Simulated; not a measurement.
Program: an electronic-structure code.

The input (input.yaml):

```yaml
crystal:
  lattice:
    - [0.632623, 4.51545, 5.002326]
    - [0.632623, -4.51545, 5.002326]
    - [5.4089, 0.0, 0.0]
  atoms:
    - { symbol: Li, position: [0.3430692, 0.87809546, 0.41196882] }
    - { symbol: Li, position: [0.14965609, 0.60292706, 0.10372581] }
    - { symbol: Li, position: [-0.00048198, 0.22156441, 0.46701498] }
    - { symbol: Zr, position: [0.71889547, 0.5194274, 0.38541121] }
    - { symbol: Zr, position: [0.76706883, 0.96473171, 0.12444381] }
    - { symbol: O, position: [0.50806457, -0.01373065, -0.03208552] }
    - { symbol: O, position: [0.77686868, 0.2466626, 0.26011174] }
    - { symbol: O, position: [0.31454046, 0.17780285, 0.50713605] }
    - { symbol: O, position: [0.06741844, 0.92241331, 0.24441136] }
    - { symbol: O, position: [0.19442791, 0.34026036, 0.93478443] }
    - { symbol: O, position: [0.44363353, 0.60781191, 0.28600182] }
    - { symbol: Li, position: [0.85119542, 0.36185413, 0.90207195] }
    - { symbol: Li, position: [0.59035383, 0.13929767, 0.609736] }
    - { symbol: Li, position: [0.54451336, 0.7202825, 0.86773264] }
    - { symbol: Li, position: [0.94630306, 0.83335533, 0.59127417] }
    - { symbol: Zr, position: [0.23702749, 0.03976363, 0.88727881] }
    - { symbol: Zr, position: [0.27668116, 0.46970205, 0.60216757] }
    - { symbol: O, position: [-0.00210619, 0.52600487, 0.49992377] }
    - { symbol: O, position: [0.22152043, 0.71822759, 0.75163999] }
    - { symbol: O, position: [0.82419529, 0.66453943, 0.02871888] }
    - { symbol: O, position: [0.59734057, 0.42418607, 0.72995689] }
    - { symbol: O, position: [0.68752564, 0.84835669, 0.48838622] }
    - { symbol: O, position: [0.92044139, 0.05131184, 0.77093553] }
total_charge: -1
basis:
  ecutwfc: 420.0
kpoints:
  mp_grid: { grid: [1, 1, 2] }
hamiltonian:
  xc: pbe
  dispersion: d3bj
scf:
  occupations: { method: fermi_dirac, width: 0.05 }
  lower_state_search: "off"
  max_iter: 91
md:
  timestep: 1
  n_steps: 25
  ensemble: nvt_nose_hoover
  temperature: 30000.0
  initial_velocities: maxwell_boltzmann
  seed: 633081
  nose_hoover: { tau: 100.0, chain_length: 5 }
```

Command:

```bash
$ dft run input.yaml --threads 1 --pin off --max-ram 3072MiB --backend cpu --events-out ev --progress --plain --runs-dir out
```

Problem. Is this a sound run?

Solution. The starting temperature is far beyond what bonds survive. The program accepted the input, but its numbers aren't properties of this system. The run went to its last step.

```
md step     0: t =     0.00 fs  T = 30000.0 K  F+E_penalty+E_count = -25004.55800619 eV  E_kin = 85.311599 eV  conserved = -24919.24640690 eV  (10 SCF iters)
[... lines left out ...]
```

Run time: the PBE-D3(BJ) dynamics run behind this (23 atoms in its input) needed 59 s of wall time on one thread of Intel Xeon 6975P-C (Granite Rapids), with a peak memory of 0.6 GiB. The host was shared with other jobs. The program was a development build.
